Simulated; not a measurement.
# GdO: what a guessed cell relaxes into, part 3 of 3

Aim: relax a trial structure of GdO and see where it ends.

DFT PBE, scalar-relativistic, plane waves, PAW.

### Step 5. Variant: ecutwfc 36.7 Ry

Contents of input.yaml:

```yaml
crystal:
  lattice:
    - [0.0, 2.4529157609, 2.4529157609]
    - [2.4529157609, 0.0, 2.4529157609]
    - [2.4529157609, 2.4529157609, 0.0]
  atoms:
    - { symbol: Gd, position: [0.5, 0.5, 0.5], spin: 7.42 }
    - { symbol: O, position: [0.0, 0.0, 0.0] }
basis:
  ecutwfc: "36.7 Ry"
kpoints:
  mp_grid: { grid: [20, 20, 20] }
hamiltonian:
  xc: pbe
scf:
  occupations: { method: gaussian, width: 0.1 }
output:
  forces: true
  eigenvalues: true
  stress: true
magnetization:
  spin_polarized: true
```

Run with:

```sh
$ dft run input.yaml --threads 1 --pin off --max-ram 2048MiB --backend cpu --events-out ev --progress --plain --runs-dir out
```

What it wrote:

```text
Warning: RAYON_NUM_THREADS=1 ignored (pool sized by the plan → 1); use --threads N
Engine: dft, x86_64-unknown-linux-gnu
Pseudopotentials: kind: paw
Pseudopotential: Gd, paw, valence charge 18, recommended cutoff 420 eV (normal), Gd.paw
Pseudopotential: O, paw, valence charge 6, recommended cutoff 420 eV (normal), O.paw
Functional definition: PBE
  parameter kappa = 0.804
  parameter beta = 0.06672455060314922
  exchange = pbe_x(kappa = kappa, mu = beta*pi^2/3)
  correlation = pbe_c(beta = beta)
Crystal: 2 atoms, lattice volume = 29.517 Å³
Basis set: ecut = 499.3289376138798 eV, 725 PW (Γ), exchange–correlation on 54×54×54 points (8 copies of the dense FFT grid, shifted against one another)
Bands: 20, of which v1, the nominal top of the filled ones, is band 12 counted from 1 (11 counted from 0)
Symmetry: 48 space group operations
Space group: Fm-3m (ITA 225), of the structure as read, at distance tolerance 3.1e-5 Å
Magnetic group: BNS 225.116 (UNI 1618), of the structure as read, at distance tolerance 3.1e-5 Å
k-points: 256 of 8000
Non-local potential: Gd, projectors of the file, l = 0: 3, l = 1: 2, l = 2: 2, l = 3: 3
Non-local potential: O, projectors of the file, l = 0: 2, l = 1: 2, l = 2: 1
PAW form: soft (Blöchl's): semilocal exchange-correlation on the pseudo side does not see the compensation charge
PAW one-centre angular grid: Gd, 590 points (default); XC on 64 Gauss nodes
PAW one-centre angular grid: O, 110 points (default); XC on 64 Gauss nodes
Initial density: superposition of atomic densities (chi_scale 0.1, normalization cell, long waves kept (reshape's long-wave potential 0.00 eV rms))
Starting moments: Σ|m| = 7.42 μB on 1 of 2 sites
Initial wavefunctions: pseudopotential atomic-orbital guess
Functional: x = pbe(κ = 0.804, μ = 0.2195149727645171), c = pbe(β = 0.06672455060314922)
SCF iter   1: F=—  HF=-9903.460042 eV  |F-HF|=—  |Δ(HF+E_count)|=         —  Δρ=6.84e-2 (↑6.84e-2 ↓5.69e-2)  dr2=4.06e0  dr2_m=9.10e-2  M=6.736 μB ∫|m|=6.856 μB  β_m=0.30  ethr=3.10e-3  ⟨swp⟩=5.3  Hψ=40838  notcnv=0
Mixer restart at iter 1: flushing history
preconditioner: auto → Kerker (q_TF=auto, 2.636 Å⁻¹)  [metal: Δε(μ)=0.007 eV  Ē_g=13.065 eV  σ=0.100 eV  W_gap=0.04  n_scr=14 (ndim 8)  ℏωp=32.1 eV  f_vac=0.000  D(μ)=2.00/eV (n_scr^D=14)]
spin=Collinear: Kerker preconditioning applied to the charge; magnetization (m = ρ↑ − ρ↓) channel mixes plain (no charge-response kernel on spin).
SCF iter   2: F=—  HF=-9902.761518 eV  |F-HF|=—  |Δ(HF+E_count)|=   6.99e-1  Δρ=2.71e-2 (↑2.71e-2 ↓2.37e-2)  dr2=5.60e-1  dr2_m=4.72e-2  M=6.738 μB ∫|m|=6.831 μB  β_m=0.38  ethr=3.10e-3  ⟨swp⟩=2.4  Hψ=21768  notcnv=0  defer=610
SCF iter   3: F=—  HF=-9902.709767 eV  |F-HF|=—  |Δ(HF+E_count)|=   5.18e-2  Δρ=1.24e-2 (↑1.08e-2 ↓1.24e-2)  dr2=8.02e-2  dr2_m=1.69e-2  M=6.719 μB ∫|m|=6.794 μB  β_m=0.69  ethr=2.33e-3  ⟨swp⟩=2.1  Hψ=17254  notcnv=0  defer=681
SCF iter   4: F=—  HF=-9902.744855 eV  |F-HF|=—  |Δ(HF+E_count)|=   3.51e-2  Δρ=6.72e-3 (↑3.13e-3 ↓6.72e-3)  dr2=1.60e-2  dr2_m=1.39e-3  M=6.697 μB ∫|m|=6.769 μB  β_m=0.70  ethr=3.34e-4  ⟨swp⟩=2.0  Hψ=20096  notcnv=0  defer=681
SCF iter   5: F=—  HF=-9902.762187 eV  |F-HF|=—  |Δ(HF+E_count)|=   1.73e-2  Δρ=4.06e-3 (↑1.59e-3 ↓4.06e-3)  dr2=3.78e-3  dr2_m=1.62e-3  M=6.705 μB ∫|m|=6.778 μB  β_m=0.85  ethr=6.66e-5  ⟨swp⟩=2.2  Hψ=20765  notcnv=0  defer=675
SCF iter   6: F=—  HF=-9902.770398 eV  |F-HF|=—  |Δ(HF+E_count)|=   8.21e-3  Δρ=1.57e-3 (↑4.53e-4 ↓1.57e-3)  dr2=8.53e-4  dr2_m=1.60e-4  M=6.734 μB ∫|m|=6.804 μB  β_m=0.93  ethr=1.57e-5  ⟨swp⟩=2.0  Hψ=16617  notcnv=0  defer=673
SCF iter   7: F=—  HF=-9902.770988 eV  |F-HF|=—  |Δ(HF+E_count)|=   5.89e-4  Δρ=5.88e-4 (↑1.94e-4 ↓5.88e-4)  dr2=1.05e-4  dr2_m=3.07e-5  M=6.741 μB ∫|m|=6.810 μB  β_m=0.96  ethr=3.55e-6  ⟨swp⟩=2.0  Hψ=16633  notcnv=0  defer=665
SCF iter   8: F=—  HF=-9902.771096 eV  |F-HF|=—  |Δ(HF+E_count)|=   1.09e-4  Δρ=1.15e-4 (↑6.13e-5 ↓1.15e-4)  dr2=3.43e-6  dr2_m=1.65e-6  M=6.746 μB ∫|m|=6.813 μB  β_m=0.98  ethr=4.37e-7  ⟨swp⟩=2.0  Hψ=17870  notcnv=0  defer=662
SCF iter   9: F=—  HF=-9902.771105 eV  |F-HF|=—  |Δ(HF+E_count)|=   8.22e-6  Δρ=3.11e-5 (↑1.45e-5 ↓3.11e-5)  dr2=3.60e-7  dr2_m=6.66e-8  M=6.747 μB ∫|m|=6.814 μB  β_m=0.99  ethr=1.43e-8  ⟨swp⟩=2.0  Hψ=16573  notcnv=0  defer=662
SCF iter  10: F=—  HF=-9902.771105 eV  |F-HF|=—  |Δ(HF+E_count)|=   6.72e-7  Δρ=8.12e-6 (↑2.51e-6 ↓8.12e-6)  dr2=1.85e-8  dr2_m=4.90e-9  M=6.748 μB ∫|m|=6.815 μB  β_m=1.00  ethr=1.50e-9  ⟨swp⟩=2.0  Hψ=16483  notcnv=0  defer=662
SCF iter  11: F=-9902.771105 eV  HF=-9902.771105 eV  |F-HF|=7.28e-12  |Δ(HF+E_count)|=   4.24e-8  Δρ=1.25e-6 (↑6.08e-7 ↓1.25e-6)  dr2=4.08e-10  dr2_m=9.81e-11  M=6.748 μB ∫|m|=6.814 μB  ethr=7.69e-11  ⟨swp⟩=6.8  Hψ=41190  notcnv=0
SCF 1 converged in 11 iterations: F = -9902.771105 eV  dr2 = 4.08e-10
SCF converged after 11 iterations
Magnetization: 6.7478 μB (15.3739 up, 8.6261 down)
Absolute magnetization: 6.8145 μB (∫|ρ↑−ρ↓|, with the PAW one-centre terms)
Spin contamination: 0.0947 ħ² per cell (⟨S²⟩ above its minimum at these occupations)
Per-site moments (μB) at R_I (Å): [(6.672400750311207, 1.0118277513712501), (-0.019642292895079284, 1.0118277513712501)]
Free energy (F): -9902.771105 eV
Harris-Foulkes:  -9902.771105 eV  (|F-HF|=7.28e-12)
Internal energy: -9902.764304 eV  (E = F + TS)
E sigma→0 (E₀):  -9902.767705 eV
Entropy (-TS):   -0.006801 eV (-3.400 meV/atom)
Fermi energy:    17.377317 eV
--- Per-component energies (eV) ---
  E_band       = 94.650623
  E_kinetic    = 579.252770
  E_local      = -1941.951115  (includes V_loc(G=0)·N_el)
  E_nonlocal   = 342.991634
  E_hartree    = 803.001122
  E_xc         = -308.097967
  E_vxc        = -348.688467  (∫ρ·V_xc dr)
  E_paw        = -6610.157644  (= ΣΔE_a)
  E_vpaw       = -142.956723  (= ΣTr[D̂ρ^β])
  E_aug_tail   = 0.001031  (compensation charges beyond the density's cutoff)
  E_ewald      = -2767.804136
  E_smearing   = -0.006801  (= −TS)
  E_closure    = 0.000000  (closes the sum)
  Σ components = -9902.771105   (vs F -9902.771105, Δ=0.00e0)
--- Forces (eV/Å), atoms counted from 1 ---
  atom   1  Gd     0.00000000    -0.00000000     0.00000000
  atom   2  O     -0.00000000     0.00000000     0.00000000
  max |Σ_I F_I| component: 2.30e-29 eV/Å
--- Stress (GPa, compression-positive) ---
        0.016071      -0.000000      -0.000000
        0.000000       0.016071      -0.000000
        0.000000       0.000000       0.016071
  P = ⅓ Tr σ = 0.0161 GPa (0.161 kbar)
--- Band table (eV; the first three rows and the last of 512) ---
  k-point 0 ↑: bands = ["-27.8342", "-4.9100", "-4.9100", "-4.9100", "-2.7989", "11.7355", "11.7355", "11.7355", "12.9987", "13.2017", "13.2017", "13.2017", "14.0803", "14.0803", "14.0803", "16.8453", "18.0557", "18.0557", "18.0557", "20.3539"]
  k-point 1 ↑: bands = ["-27.8313", "-4.9899", "-4.9125", "-4.9125", "-2.7241", "11.6843", "11.7209", "11.7209", "13.0009", "13.1961", "13.1961", "13.2018", "14.0134", "14.0380", "14.0380", "16.9936", "18.0543", "18.1180", "18.1180", "20.4503"]
  k-point 2 ↑: bands = ["-27.8228", "-5.1963", "-4.9199", "-4.9199", "-2.5326", "11.5363", "11.6774", "11.6774", "13.0071", "13.1804", "13.1804", "13.2023", "13.8538", "13.9240", "13.9240", "17.3944", "18.0594", "18.3004", "18.3004", "20.7260"]
  k-point 255 ↓: bands = ["-24.6974", "-4.2571", "-3.6677", "-3.6677", "-1.3557", "11.1306", "12.2796", "12.2796", "17.5539", "17.5539", "18.1184", "18.1184", "18.1702", "18.2443", "18.2832", "19.4582", "19.4582", "22.0893", "24.6757", "25.0805"]
```

It took 23 s on 1 thread of Intel Xeon Platinum 8488C (Sapphire Rapids), shared host; peak memory 0.72 GiB.

| run | ending | energy change | pressure (GPa) | gap (eV) | abs. moment (μB) | force (eV/Å) | cycles | time |
| --- | --- | --- | --- | --- | --- | --- | --- | --- |
| step 4 | converged | 0 | 0.0 | 0.00 | 6.81 | 0.00 | - | 54 s |
| variant | converged | -3.1 meV/atom | 0.0 | 0.00 | 6.81 | 0.00 | 11 | 23 s |

Changing the cutoff moves the energy by -3.1 meV/atom. More plane waves (499.329 against 420 eV) lower the energy, so the reference carries about that much basis error.

### Step 6. What came out

What follows sums up all 3 parts. Changes of volume or cell count from the first structure of part 1.

```
                                                              quantity                                                                      value
                                symmetry at the end (tolerance 0.05 Å)                                                space group Fm-3m (No. 225)
                                                     conventional cell  a = 4.906 Å, b = 4.906 Å, c = 4.906 Å, α = 90.00°, β = 90.00°, γ = 90.00°
                                                                volume                                                              14.76 Å³/atom
energy over the elements (uncorrected; H, N, O, F and Cl as molecules)                                                              -2.78 eV/atom
                                                       gap on the mesh                                                               none (metal)
                                                          total moment                                                               6.75 μB/cell
```

What this shows: The space group Fm-3m (No. 225) is kept, and the volume per atom shrinks by 8.5 % from the first guess. It lies below the elements, which doesn't yet make it stable: competing phases were not computed in this session. No finished test with a distortion of lower symmetry is shown, so the end may be a saddle point. Spin-orbit coupling is left out for Gd. The open f shell has no Hubbard U here, which places its levels poorly. Other magnetic orders were not searched.
